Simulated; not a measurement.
# InH2+ (triplet): one geometry, many settings at distance In1–H2 = 2.692 Å

What do other methods and options give for InH2+ (triplet) at this geometry, and how long do they take?

The runs use an electronic-structure code, Gaussian basis; the settings change from run to run.

21 further runs of the same task are left out: 15 that didn't finish, 6 set aside as unsound or not needed.

**1. The geometry**

The geometry derives from a PBE0/def2-TZVP stationary point (not a proven minimum). One bond is set to the value named and the two fragments are kept rigid. No spin-orbit coupling is included. Elements past krypton take def2 core potentials.

3 atoms, charge 1, spin multiplicity 3.

Atoms are counted from 1 here; the program's logs count them from 0.

Bond lengths: In1–H3 1.966 Å.

Geometry (Å):

```xyz
3
charge 1, multiplicity 3
In    0.0000   -0.0036   -0.0327
H     0.0000    1.5616    2.1575
H     0.0000   -1.1469    1.5671
```

**2. NEVPT2(4,4)/def2-SVP**

The input, in.yaml:

```yaml
crystal:
  periodic: [false, false, false]
  atoms:
    - {symbol: In, position_ang: [0.000000, -0.003640, -0.032697]}
    - {symbol: H, position_ang: [0.000000, 1.561566, 2.157507]}
    - {symbol: H, position_ang: [0.000000, -1.146933, 1.567121]}
basis:
  gaussian: {orbitals: def2-SVP}
total_charge: 1
magnetization: {spin_polarized: false, initial_magnetization: 2}
correlation: {method: sc_nevpt2, electrons: valence, active_space: {window: {electrons: 4, orbitals: 4}}}
scf: {lower_state_search: off}
```

Run with:

```
dft run in.yaml --threads 1 --pin off --events-out ev --progress --plain --max-ram 2393MiB
```

The program printed:

```text
Functional definition: HF
  name "HF"
  cite "Fock, Z. Phys. 61, 126 (1930) doi:10.1007/BF01340294"
  parent pbe
  exchange = exact_x
  correlation = 0
these checks for a lower state are left out or cut short: stability, starts, cluster_reference, orbital_swaps, neighbouring_geometries, increment
441 factors; integrals over basis functions are off by at most 5.5e-4 eV
mean field evaluation 1: about -5169.5866 eV, gradient 5.7e0 eV
mean field evaluation 2: about -5169.6025 eV, gradient 5.6e0 eV
mean field evaluation 4: about -5170.1796 eV, gradient 7.3e-1 eV
mean field evaluation 8: about -5170.1873 eV, gradient 2.8e-1 eV
mean field evaluation 16: about -5170.1993 eV, gradient 2.3e-5 eV
mean field -5170.19928746 eV, -190.0013193273 hartree, gradient 1.2e-6 eV, S^2 2.000000; 0 other end points of the search recorded, 0 dependent functions left out
reference -5170.19928746 eV, -190.0013193273 hartree; 12, 10 occupied and 24, 26 virtual orbitals, 441 factors
state -5170.92182721 eV, -190.0278721731 hartree
state -5170.92182721 eV, -190.0278721731 hartree; corrected -5171.93828405 eV, -190.0652262731 hartree
Total energy: -5171.93828405 eV, -190.0652262731 hartree
Checks for a lower state left out: stability, starts, cluster_reference, orbital_swaps, neighbouring_geometries, increment
```

Wall time 0.63 s (1 thread of Arm Neoverse V2, shared host).

From the report: 36 determinants; active occupations 1.95, 1.00, 1.00, 0.05.

**3. FCI/def2-mTZVP**

The input, in.yaml:

```yaml
crystal:
  periodic: [false, false, false]
  atoms:
    - {symbol: In, position_ang: [0.000000, -0.003640, -0.032697]}
    - {symbol: H, position_ang: [0.000000, 1.561566, 2.157507]}
    - {symbol: H, position_ang: [0.000000, -1.146933, 1.567121]}
basis:
  gaussian: {orbitals: def2-mTZVP}
total_charge: 1
magnetization: {spin_polarized: false, initial_magnetization: 2}
hamiltonian: {pseudopotentials: {relativity: scalar}}
correlation: {method: fci, electrons: outside_noble_gas}
```

Launched as before.

The program printed:

```text
Functional definition: HF
  name "HF"
  cite "Fock, Z. Phys. 61, 126 (1930) doi:10.1007/BF01340294"
  parent pbe
  exchange = exact_x
  correlation = 0
872 factors; integrals over basis functions are off by at most 1.7e-7 eV
mean field evaluation 1: about -5169.6113 eV, gradient 5.9e0 eV
mean field evaluation 2: about -5169.6292 eV, gradient 5.9e0 eV
mean field evaluation 4: about -5170.2464 eV, gradient 7.9e-1 eV
mean field evaluation 8: about -5170.2601 eV, gradient 2.1e-1 eV
mean field evaluation 16: about -5170.2735 eV, gradient 4.9e-5 eV
mean field evaluation 32: about -5170.2698 eV, gradient 1.8e-1 eV
mean field -5170.27352418 eV, -190.0040474764 hartree, gradient 3.3e-6 eV, S^2 2.000000; 2 other end points of the search recorded, 0 dependent functions left out
9 core orbitals not correlated: weight in the atoms' cores, before any rotation towards them, 0.999 or more for the frozen orbitals, at most 0.000 for the correlated occupied ones
reference -5170.27352418 eV, -190.0040474764 hartree; 3, 1 occupied and 30, 32 virtual orbitals, 872 factors
state -5171.60452416 eV, -190.0529608234 hartree
Total energy: -5171.60452416 eV, -190.0529608234 hartree
Relativity: scalar
```

Wall time 1.4 s (1 thread of Arm Neoverse V2, shared host).

From the report: 147,584 determinants, symmetry A'.

**4. CCSDT(Q) on ROHF/def2-SVP**

The input, in.yaml:

```yaml
crystal:
  periodic: [false, false, false]
  atoms:
    - {symbol: In, position_ang: [0.000000, -0.003640, -0.032697]}
    - {symbol: H, position_ang: [0.000000, 1.561566, 2.157507]}
    - {symbol: H, position_ang: [0.000000, -1.146933, 1.567121]}
basis:
  gaussian: {orbitals: def2-SVP}
total_charge: 1
magnetization: {spin_polarized: false, initial_magnetization: 2}
correlation: {method: ccsdt_q, electrons: outside_noble_gas}
scf: {lower_state_search: off}
output: {forces: true}
```

Same command.

The program printed, cut to the lines that bear on the results:

```text
Functional definition: HF
  name "HF"
  cite "Fock, Z. Phys. 61, 126 (1930) doi:10.1007/BF01340294"
  parent pbe
[...]
769 factors; integrals over basis functions are off by at most 1.4e-7 eV
[...]
mean field -5170.19933187 eV, -190.0013209591 hartree, gradient 1.3e-6 eV, S^2 2.000000; 0 other end points of the search recorded, 0 dependent functions left out
9 core orbitals not correlated: weight in the atoms' cores, before any rotation towards them, 0.997 or more for the frozen orbitals, at most 0.002 for the correlated occupied ones
reference -5170.19933187 eV, -190.0013209591 hartree; 3, 1 occupied and 24, 26 virtual orbitals, 769 factors
second order -0.81044402 eV of doubles, -0.15466937 eV of singles
cycle   1  -1.20562586 eV  change   -2.4e-1 eV  update   5.9e-2
[...]
cycle  16  -1.37657175 eV  change    8.1e-8 eV  update   1.8e-7
perturbative correction -0.00004831 eV, -0.0000017754 hartree
[...]
Total energy: -5171.57595193 eV, -190.0519108132 hartree
Atom 0 at     0.000000    -0.003640    -0.032697 Å, force     0.000000    -0.186219     0.340888 eV/Å
Atom 1 at     0.000000     1.561566     2.157507 Å, force     0.000000     0.000438    -0.033805 eV/Å
Atom 2 at     0.000000    -1.146933     1.567121 Å, force     0.000000     0.185781    -0.307084 eV/Å
Dipole moment:     0.000000     0.027661     0.047496 e Å
Checks for a lower state left out: starts, cluster_reference, orbital_swaps, neighbouring_geometries, increment
```

Wall time 7.5 s (1 thread of Arm Neoverse V2, shared host).

From the report: correlation -1.3766 eV; T1 0.052; largest double amplitude 0.10.

**5. CISD/def2-SVPD**

The input, in.yaml:

```yaml
crystal:
  periodic: [false, false, false]
  atoms:
    - {symbol: In, position_ang: [0.000000, -0.003640, -0.032697]}
    - {symbol: H, position_ang: [0.000000, 1.561566, 2.157507]}
    - {symbol: H, position_ang: [0.000000, -1.146933, 1.567121]}
basis:
  gaussian: {orbitals: def2-SVPD}
total_charge: 1
magnetization: {spin_polarized: false, initial_magnetization: 2}
hamiltonian: {pseudopotentials: {relativity: scalar}}
correlation: {active_space: {ras: {orbitals: [6, 2, 36], electrons: 14, max_holes: 2, max_particles: 2}, fixed_orbitals: true}}
accuracy: high
scf: {lower_state_search: full}
output: {forces: true}
```

Launched as before.

The program printed, cut to the lines that bear on the results:

```text
Functional definition: HF
  name "HF"
  cite "Fock, Z. Phys. 61, 126 (1930) doi:10.1007/BF01340294"
  parent pbe
[...]
1116 factors; integrals over basis functions are off by at most 3.0e-9 eV
[...]
mean field -5170.23708983 eV, -190.0027085386 hartree, gradient 1.8e-8 eV, S^2 2.000000; 6 other end points of the search recorded, 0 dependent functions left out
reference -5170.23708983 eV, -190.0027085386 hartree; 12, 10 occupied and 36, 38 virtual orbitals, 1116 factors
state -5172.36617721 eV, -190.0809510567 hartree
[...]
Total energy: -5172.36617721 eV, -190.0809510567 hartree
Relativity: scalar
Atom 0 at     0.000000    -0.003640    -0.032697 Å, force    -0.000000    -0.227649     0.430457 eV/Å
Atom 1 at     0.000000     1.561566     2.157507 Å, force    -0.000000    -0.018156    -0.051195 eV/Å
Atom 2 at     0.000000    -1.146933     1.567121 Å, force     0.000000     0.245804    -0.379262 eV/Å
Dipole moment:     0.000000     0.042698     0.074422 e Å
```

Wall time 7.5 s (1 thread of Arm Neoverse V2, shared host).

From the report: 204,682 determinants.

**6. CCSDT on UHF/def2-mTZVP**

The input, in.yaml:

```yaml
crystal:
  periodic: [false, false, false]
  atoms:
    - {symbol: In, position_ang: [0.000000, -0.003640, -0.032697]}
    - {symbol: H, position_ang: [0.000000, 1.561566, 2.157507]}
    - {symbol: H, position_ang: [0.000000, -1.146933, 1.567121]}
basis:
  gaussian: {orbitals: def2-mTZVP}
total_charge: 1
magnetization: {spin_polarized: true, initial_magnetization: 2}
correlation: {method: ccsdt, electrons: outside_noble_gas, diis_vectors: 4}
output: {forces: true}
```

Launched as before.

The program printed, cut to the lines that bear on the results:

```text
Functional definition: HF
  name "HF"
  cite "Fock, Z. Phys. 61, 126 (1930) doi:10.1007/BF01340294"
  parent pbe
[...]
872 factors; integrals over basis functions are off by at most 1.7e-7 eV
[...]
mean field -5170.62726255 eV, -190.0170471218 hartree, gradient 1.7e-6 eV, S^2 2.073019; 0 other end points of the search recorded, 0 dependent functions left out
9 core orbitals not correlated: weight in the atoms' cores, before any rotation towards them, 0.997 or more for the frozen orbitals, at most 0.002 for the correlated occupied ones
reference -5170.62726255 eV, -190.0170471218 hartree; 3, 1 occupied and 30, 32 virtual orbitals, 872 factors
second order -0.59631252 eV of doubles, -0.00000000 eV of singles
cycle   1  -0.78456299 eV  change   -1.9e-1 eV  update   5.5e-2
[...]
cycle  17  -0.99037359 eV  change   -7.8e-8 eV  update   4.4e-7
[...]
Total energy: -5171.61763614 eV, -190.0534426797 hartree
Atom 0 at     0.000000    -0.003640    -0.032697 Å, force    -0.000000    -0.110617     0.166711 eV/Å
Atom 1 at     0.000000     1.561566     2.157507 Å, force     0.000000     0.029046     0.001298 eV/Å
Atom 2 at     0.000000    -1.146933     1.567121 Å, force     0.000000     0.081571    -0.168009 eV/Å
Dipole moment:    -0.000000     0.023498     0.064019 e Å
```

Run time: 11 s. Hardware: 1 thread of Arm Neoverse V2, shared host.

From the report: ⟨S²⟩ of the determinant 2.073 (pure triplet: 2.00); correlation -0.9904 eV; T1 0.026; largest double amplitude 0.09.

**7. All runs side by side**

```
                          level         correlated  functions  energy (eV)    time
           NEVPT2(4,4)/def2-SVP            valence         36   -5171.9383  0.63 s
FCI/def2-mTZVP (relativity set)  outside noble gas         42   -5171.6045   1.4 s
      CCSDT(Q) on ROHF/def2-SVP  outside noble gas         36   -5171.5760   7.5 s
CISD/def2-SVPD (relativity set)            valence         48   -5172.3662   7.5 s
        CCSDT on UHF/def2-mTZVP  outside noble gas         42   -5171.6176    11 s
```

**8. Summary of results**

```
quantity                          value
    runs                              5
quickest   NEVPT2(4,4)/def2-SVP, 0.63 s
 slowest  CCSDT on UHF/def2-mTZVP, 11 s
```

Total energies in different bases, with other cores or another treatment of relativity can't be set against each other. CCSDT on UHF/def2-mTZVP took 17 times as long as NEVPT2(4,4)/def2-SVP; the jobs differ in more than the method.
